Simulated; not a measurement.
# Se (Im-3m): relaxations under a series of pressures, by script

How does Se (Im-3m) give way under pressure? A script is to give relaxations under a series of pressures; the system is Se (Im-3m).

Computed with an electronic-structure code through its Python package. Level of theory: DFT PBE, plane waves, PAW.

## 1. The system

Symmetry: Im-3m, No. 229, cubic system. The conventional cell has a = 2.808 Å, b = 2.808 Å, c = 2.808 Å, α = 90.00°, β = 90.00°, γ = 90.00°. Around Se (site symmetry m-3m) lie 8 Se at 2.43 Å.

The script holds or builds the structure itself.

## 2. The code

Input file se_compress.py:

```python
"""Cell of Se under pressure."""

import warnings

import dft as az
import numpy as np

KSPACING = 0.27
OCCUPATIONS = "fermi_dirac"
SMEARING_WIDTH = 0.05
XC = "pbe"
ECUT = 510

def edges_and_angles(cell):
    cell = np.asarray(cell)
    a, b, c = np.linalg.norm(cell, axis=1)
    cosines = cell[1] @ cell[2] / (b * c), cell[0] @ cell[2] / (a * c), cell[0] @ cell[1] / (a * b)
    return (a, b, c, *np.degrees(np.arccos(cosines)))


def main() -> None:
    warnings.simplefilter("ignore", az.DeckWarning)

    lattice = az.Lattice.of(
        (-1.4038, 1.4038, 1.4038),
        (1.4038, -1.4038, 1.4038),
        (1.4038, 1.4038, -1.4038),
    )
    sites = [
        ("Se", (0.0, 0.0, 0.0)),
    ]
    system = az.Crystal(lattice=lattice)
    for symbol, position in sites:
        system = system.atom(symbol, position)

    calc = (
        system.calculation()
        .kpoints(spacing=KSPACING)
        .occupations(OCCUPATIONS, width=SMEARING_WIDTH)
        .functional(XC)
        .basis(ECUT)
    )

    # H = F + PV, with 1 GPa A^3 = 1/160.21766 eV
    rows = []
    for pressure in [0, 10, 20, 30, 40]:
        outcome = calc.relax(cell=True, pressure=pressure).run()
        cell = outcome.lattice.cell_ang
        n_atoms = len(outcome.lattice.sites)
        volume = abs(np.linalg.det(cell)) / n_atoms
        enthalpy = outcome.report["free_energy_ev"] / n_atoms + pressure * volume / 160.21766
        rows.append((pressure, volume, enthalpy, *edges_and_angles(cell)))
        print(f"{pressure} GPa done: {volume:.4f} A^3/atom")

    print(" P (GPa)  V (A^3/atom)  H (eV/atom)     a       b       c")
    for row in rows:
        print("{:8.1f} {:12.4f} {:14.5f} {:7.4f} {:7.4f} {:7.4f}".format(*row[:6]))
    p, v = np.array([row[0] for row in rows], float), np.array([row[1] for row in rows])
    print("mean bulk modulus between rows (GPa):", np.round(-np.diff(p) / np.diff(np.log(v)), 1))


if __name__ == "__main__":
    main()
```

## 3. The calls as engine input

The engine receives this input (first run):

```yaml
crystal:
  lattice:
    - [-1.4038, 1.4038, 1.4038]
    - [1.4038, -1.4038, 1.4038]
    - [1.4038, 1.4038, -1.4038]
  atoms:
    - { symbol: Se, position: [0.0, 0.0, 0.0] }
basis:
  ecutwfc: 510.0
kpoints:
  mp_grid:
    kspacing: 0.27
hamiltonian:
  xc: pbe
scf:
  occupations:
    method: fermi_dirac
    width: 0.05
relax:
  cell:
    p_target: 0.0
```

## 4. Running it

Command:

```sh
> python se_compress.py
```

Standard output:

```text
0 GPa done: 20.2397 A^3/atom
10 GPa done: 18.1246 A^3/atom
20 GPa done: 16.8370 A^3/atom
30 GPa done: 15.9091 A^3/atom
40 GPa done: 15.1900 A^3/atom
 P (GPa)  V (A^3/atom)  H (eV/atom)     a       b       c
     0.0      20.2397    -5468.49039  2.9735  2.9735  2.9735
    10.0      18.1246    -5467.30028  2.8661  2.8661  2.8661
    20.0      16.8370    -5466.21163  2.7966  2.7966  2.7966
    30.0      15.9091    -5465.19119  2.7442  2.7442  2.7442
    40.0      15.1900    -5464.22146  2.7023  2.7023  2.7023
mean bulk modulus between rows (GPa): [ 90.6 135.7 176.4 216.2]
```

Run time: 50 s. Hardware: 1 thread of Arm Neoverse N1, shared host; peak memory 0.38 GiB.

Lines on the test bed's own set-up are left out of the output.

## 5. Run by run

From the records of these 5 runs:

```
run  pressure asked (GPa)  energy from run 1 (meV/atom)  final volume (Å³/atom)  pressure (GPa)  SCF cycles in all  CPU time (s)
  1                     0                          0.00                   20.24            0.02                 50            14
  2                    10                         58.86                   18.12           10.01                 38           9.6
  3                    20                        177.00                   16.84           19.97                 35           9.4
  4                    30                        320.31                   15.91           30.01                 32           8.1
  5                    40                        476.61                   15.19           40.00                 30           7.7
```

Energies are free energies F = E - TS of the smeared occupations. 

## 6. How the relaxation of run 1 went

The steps of the relaxation:

```csv
step,E - E(step 1) (eV/cell),largest force component (eV/Å),pressure (GPa),volume (Å³)
1,0.0000,0.0000,172.92,11.07
2,-1.3854,0.0000,96.15,12.76
3,-2.2057,0.0000,49.51,14.63
4,-2.6394,0.0000,21.64,16.67
5,-2.8183,0.0000,5.29,18.94
6,-2.8375,0.0000,-0.06,20.20
7,-2.8375,0.0000,0.00,20.19
8,-2.8394,0.0000,0.19,20.19
9,-2.8394,0.0000,0.02,20.24
10,-2.8394,0.0000,0.02,20.24
```

Step 1 is the start. Steps 8, 10 each repeat the geometry before them on a plane-wave basis chosen anew, so the energy can jump there without any move.

Lengths and angles in the start's conventional setting:

«Before» is this run's own start.

|  | before | after | change |
| --- | --- | --- | --- |
| a (Å) | 2.808 | 3.434 | +22.3 % |
| b (Å) | 2.808 | 3.434 | +22.3 % |
| c (Å) | 2.808 | 3.434 | +22.3 % |
| volume (Å³/atom) | 11.07 | 20.24 | +82.9 % |
| shortest distance (Å) | 2.431 | 2.974 | +22.3 % |
| space group (0.01 Å) | Im-3m | Im-3m | same |

The run keeps the 48 symmetry operations of the start, so it could not have lowered the symmetry.

## 7. The relaxation of run 5, step by step

The steps of the relaxation:

| step | energy from step 1 (eV/cell) | largest force component (eV/Å) | pressure (GPa) | volume (Å³) |
| --- | --- | --- | --- | --- |
| 1 | 0.0000 | 0.0000 | 172.92 | 11.07 |
| 2 | -1.3854 | 0.0000 | 96.15 | 12.76 |
| 3 | -2.1228 | 0.0000 | 54.42 | 14.37 |
| 4 | -2.3196 | 0.0000 | 42.63 | 15.03 |
| 5 | -2.3621 | 0.0000 | 40.02 | 15.19 |
| 6 | -2.3628 | 0.0000 | 40.00 | 15.19 |

Step 1 is the start. Step 6 repeats the geometry before it on a plane-wave basis chosen anew for that cell, so its energy need not be comparable with the rows above.

Lengths and angles in the start's conventional setting:

«Before» is this run's own start.

|  | before | after | change |
| --- | --- | --- | --- |
| a (Å) | 2.808 | 3.120 | +11.1 % |
| b (Å) | 2.808 | 3.120 | +11.1 % |
| c (Å) | 2.808 | 3.120 | +11.1 % |
| volume (Å³/atom) | 11.07 | 15.19 | +37.3 % |
| shortest distance (Å) | 2.431 | 2.702 | +11.1 % |
| space group (0.01 Å) | Im-3m | Im-3m | same |

Forces and stress were held to the start's 48 operations: a distortion of lower symmetry was not tested.

Under a set pressure the enthalpy E + pV is minimised, so E itself may rise.

## 8. What came out

```
                                   quantity              value
bulk modulus between neighbouring pressures  90.6 to 216.2 GPa
                              runs compared                  5
                            range of energy    476.61 meV/atom
```

**Reading.** The crystal stiffens as it is compressed. The volume falls from 20.24 Å³ an atom at 0 GPa to 15.19 at 40 GPa, by 24.9 %. Between 0 and 10 GPa, -V dP/dV is about 91 GPa, a mean over that step. In run 1, the volume grew by 82.9 % over 7 moves, and the space group stayed Im-3m. In run 5, the volume grew by 37.3 % over 4 moves under the 40 GPa asked, and the space group stayed Im-3m. At a fixed pressure a relaxation lowers the enthalpy F + PV, while F alone can rise. For a metal this k-point mesh is coarse: on a finer one energies can move by several to tens of meV an atom and pressures by half a GPa or more, differences at one mesh by less. This isn't the structure that Se takes at ambient conditions. Symmetry holds the cell in this phase, so another phase that may be stable under pressure is not reached.
